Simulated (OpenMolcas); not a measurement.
# Ta³⁺ among point charges: CASSCF levels and susceptibility

Aim: the splitting of the states of Ta³⁺ in the field of 6 point charges, its lowest levels with spin-orbit coupling and its magnetic susceptibility.

Program: OpenMolcas 26.06. Level of theory: state-averaged CASSCF, spin-orbit coupling by RASSI with atomic mean-field integrals. These are calculated values, not measurements, unless marked.

1 further run of the same task is left out (it didn't finish).

## Step 1: Starting point

* Species: Ta³⁺ (tantalum, Z = 73, 70 electrons)
* Basis: ANO-RCC-VDZP [7s6p4d2f1g], 68 functions
* Scalar Hamiltonian: DKH2, point nucleus
* Inactive shells: 1s 2s 2p 3s 3p 3d 4s 4p 4d 4f 5s 5p
* Active space: 2 electrons in 5 orbitals (5d)
* Some configurations of this space: 5d²
* Orbitals: optimised for each spin and parity, averaged over all roots

The outer shells:

5d2
```
5d [↑ ][↑ ][  ][  ][  ]
```

The ion sits among 6 point charges of -1.36 e arranged as a tetragonal octahedron (D4h), 1.9 Å from the ion, with the axial distance 1.691 Å. The active orbitals were held to one l.

Each step is its own input file, run in one work folder so that later steps find the files of earlier ones. Labels, J, g values, rates, χT and fits are worked out afterwards by a script from the matrices that RASSI stores. The input lists half of the charges; inversion (Group=XYZ) makes the rest.

## Step 2: One- and two-electron integrals

File a.inp:

```
&GATEWAY
Coord
1

Ta 0.0 0.0 0.0
Basis=ANO-RCC-VDZP
Group=XYZ
NoMove
AngMom=0.0 0.0 0.0
AMFI
XField
3 Angstrom 0
1.900000 0.000000 0.000000 -1.360000
0.000000 1.900000 0.000000 -1.360000
0.000000 0.000000 1.691000 -1.360000
&SEWARD
```

Command:

```sh
$ OMP_NUM_THREADS=1 MOLCAS_MEM=1689 MOLCAS_PROJECT=a pymolcas a.inp > a.log
```

Standard output:

```text
Basis set label: TA.ANO-RCC...7S6P4D2F1G.

      Electronic valence basis set:
      ------------------
      Associated Effective Charge  73.000000 au
      Associated Actual Charge     73.000000 au
      Nuclear Model: Point charge

      Shell  nPrim  nBasis  Cartesian Spherical Contaminant
         s      24       7        X
         p      21       6        X
         d      15       4                 X
         f      11       2                 X
         g       4       1                 X
                  Relativistic Douglas-Kroll-Hess integrals:
                    - DKH order of Hamiltonian: 2
                    - DKH order of Properties : 0
                  Atomic mean-field integrals
```

## Step 3: Reference wave functions, triplets of even parity, 10 roots

File a.inp:

```
&RASSCF
FileOrb=start.orb
Symmetry=1
Spin=3
nActEl=2 0 0
Inactive=15 19
Ras2=5 0
CIRoot=10 10 1
SDav=10
CIMx=300
Iter=120 100
PrWF=0.3
OrbListing=Nothing
MaxOrb=0
SupSym
1
20 4 5 6 7 8 10 11 12 13 14 16 17 18 19 20 23 24 25 26 27
0
>>> COPY $Project.JobIph JOB001
```

Command:

```sh
$ OMP_NUM_THREADS=1 MOLCAS_MEM=1689 MOLCAS_PROJECT=a pymolcas a.inp > a.log
```

start.orb holds the contracted functions of the basis, ordered by shell, or the orbitals of the step before.

Standard output:

```text
Wave function specifications:
      -----------------------------

      Number of closed shell electrons          68
      Number of electrons in active shells       2
      Max number of holes in RAS1 space          0
      Max nr of electrons in RAS3 space          0
      Number of inactive orbitals               34
      Number of active orbitals                  5
      Number of secondary orbitals              29
      Spin quantum number                      1.0
      State symmetry                             1
Orbital specifications:
      -----------------------

      Symmetry species                           1   2
                                                ag  au
      Frozen orbitals                            0   0
      Inactive orbitals                         15  19
      Active orbitals                            5   0
      RAS1 orbitals                              0   0
      RAS2 orbitals                              5   0
      RAS3 orbitals                              0   0
      Secondary orbitals                        16  13
      Deleted orbitals                           0   0
      Number of basis functions                 36  32
      Number of CSFs                            10
      Number of root(s) required                10
      Iter CI   SX   CI       RASSCF       Energy    max ROT     max BLB   max BLB  Level Ln srch  Step   QN
          iter iter root      energy       change     param      element    value   shift minimum  type update
 Nr of preliminary CI iterations:   1
      Total energies have been shifted. Add               -15000.00 au
        1   1    7    0  -595.39749304    0.00E+00   1.66E-01*  19  25 2 -1.36E-01*  0.00   0.00    SX    NO
        2   1    7    0  -595.42146930   -2.40E-02*  4.48E-02   11  27 2 -1.29E-01*  0.00   0.00    SX    NO
        3   1    7    0  -595.42068715    7.82E-04*  3.26E-02   13  29 2  1.38E-01*  0.00   0.00    SX    NO
        4   1    7    0  -595.41987445    8.13E-04*  3.35E-02   11  27 2 -1.43E-01*  0.00   0.00    SX    NO
        5   1    7    0  -595.41858049    1.29E-03*  2.18E-02   11  27 2  1.53E-01*  0.00   0.49    SX   YES
        6   1    6    0  -595.42948282   -1.09E-02*  4.80E-03   11  27 2 -4.17E-02*  0.00   0.78    QN   YES
        7   1    4    0  -595.43037273   -8.90E-04* -1.83E-04   18  24 2  2.36E-04*  0.00   1.00    QN   YES
        8   1    4    0  -595.43037281   -8.04E-08*  8.21E-06   18  24 2  4.32E-05   0.00   1.02    QN   YES
        9   1    3    0  -595.43037281   -1.35E-09  -1.63E-06   14  27 1 -2.51E-06   0.00   1.02    QN   YES
      Convergence after  9 iterations
       10   1    3    0  -595.43037281   -1.09E-11  -1.63E-06   10  16 1 -2.27E-07   0.00   1.02    QN   YES
      Natural orbitals and occupation numbers for root  1
      sym 1:   0.989208   0.989208  -0.000000   0.010792   0.010792
      Natural orbitals and occupation numbers for root  2
      sym 1:   0.989208   0.010792   0.010792   0.989208  -0.000000
      Natural orbitals and occupation numbers for root  3
      sym 1:   0.031903   0.968097  -0.000000   0.968097   0.031903
::    RASSCF root number  1 Total energy: -15595.53566940
::    RASSCF root number  2 Total energy: -15595.53566940
::    RASSCF root number  3 Total energy: -15595.51822938
::    RASSCF root number  4 Total energy: -15595.43516760
::    RASSCF root number  5 Total energy: -15595.43516760
::    RASSCF root number  6 Total energy: -15595.42163025
::    RASSCF root number  7 Total energy: -15595.40673841
::    RASSCF root number  8 Total energy: -15595.35701049
::    RASSCF root number  9 Total energy: -15595.35701049
::    RASSCF root number 10 Total energy: -15595.30143505
```

## Step 4: Reference wave functions, singlets of even parity, 15 roots

File a.inp:

```
&RASSCF
FileOrb=start.orb
Symmetry=1
Spin=1
nActEl=2 0 0
Inactive=15 19
Ras2=5 0
CIRoot=15 15 1
SDav=15
CIMx=300
Iter=120 100
PrWF=0.3
OrbListing=Nothing
MaxOrb=0
SupSym
1
20 4 5 6 7 8 10 11 12 13 14 16 17 18 19 20 23 24 25 26 27
0
>>> COPY $Project.JobIph JOB002
```

Standard output:

```text
Wave function specifications:
      -----------------------------

      Number of closed shell electrons          68
      Number of electrons in active shells       2
      Max number of holes in RAS1 space          0
      Max nr of electrons in RAS3 space          0
      Number of inactive orbitals               34
      Number of active orbitals                  5
      Number of secondary orbitals              29
      Spin quantum number                      0.0
      State symmetry                             1
Orbital specifications:
      -----------------------

      Symmetry species                           1   2
                                                ag  au
      Frozen orbitals                            0   0
      Inactive orbitals                         15  19
      Active orbitals                            5   0
      RAS1 orbitals                              0   0
      RAS2 orbitals                              5   0
      RAS3 orbitals                              0   0
      Secondary orbitals                        16  13
      Deleted orbitals                           0   0
      Number of basis functions                 36  32
      Number of CSFs                            15
      Number of root(s) required                15
      Iter CI   SX   CI       RASSCF       Energy    max ROT     max BLB   max BLB  Level Ln srch  Step   QN
          iter iter root      energy       change     param      element    value   shift minimum  type update
 Nr of preliminary CI iterations:   1
      Total energies have been shifted. Add               -15000.00 au
        1   1    4    0  -595.38605833    0.00E+00  -1.14E-02   18  25 1 -4.12E-03*  0.00   0.00    SX    NO
        2   1    5    0  -595.38631871   -2.60E-04*  2.51E-03   19  25 2 -4.55E-03*  0.00   0.00    SX    NO
        3   1    5    0  -595.38632388   -5.17E-06*  1.55E-03   12  27 2 -5.28E-03*  0.00   0.00    SX    NO
        4   1    5    0  -595.38632215    1.73E-06*  1.34E-03   12  27 2  5.67E-03*  0.00   0.00    SX    NO
        5   1    5    0  -595.38632000    2.15E-06*  9.76E-04   12  27 2 -6.05E-03*  0.00   0.48    SX   YES
        6   1    5    0  -595.38633524   -1.52E-05*  2.92E-04   12  27 2  2.65E-03*  0.00   0.70    QN   YES
        7   1    3    0  -595.38633884   -3.60E-06*  1.04E-06   16  29 2  5.14E-06   0.00   1.00    QN   YES
        8   1    2    0  -595.38633884   -7.28E-12   1.25E-07    8  24 2  1.15E-07   0.00   0.60    QN   YES
      Convergence after  8 iterations
        9   1    2    0  -595.38633884   -1.82E-11   1.25E-07   12  27 2 -3.31E-08   0.00   0.60    QN   YES
      Natural orbitals and occupation numbers for root  1
      sym 1:   0.128184   1.739988   0.000013   0.128184   0.003631
      Natural orbitals and occupation numbers for root  2
      sym 1:   0.992298   0.992298   0.007702   0.007702  -0.000000
      Natural orbitals and occupation numbers for root  3
      sym 1:   0.007702   0.992298   0.007702   0.992298  -0.000000
::    RASSCF root number  1 Total energy: -15595.50659337
::    RASSCF root number  2 Total energy: -15595.49637934
::    RASSCF root number  3 Total energy: -15595.49637934
::    RASSCF root number  4 Total energy: -15595.47759961
::    RASSCF root number  5 Total energy: -15595.47723418
::    RASSCF root number  6 Total energy: -15595.43599142
::    RASSCF root number  7 Total energy: -15595.40197976
::    RASSCF root number  8 Total energy: -15595.39176796
::    RASSCF root number  9 Total energy: -15595.39176796
::    RASSCF root number 10 Total energy: -15595.35960998
::    RASSCF root number 11 Total energy: -15595.33241637
::    RASSCF root number 12 Total energy: -15595.33241637
::    RASSCF root number 13 Total energy: -15595.28207348
::    RASSCF root number 14 Total energy: -15595.25086699
::    RASSCF root number 15 Total energy: -15595.16200650
```

(Part 1 of 2 ends here.)

The OpenMolcas run behind this needed 6.1 s of wall time on one thread of Arm Neoverse V1. The host was shared with other jobs.
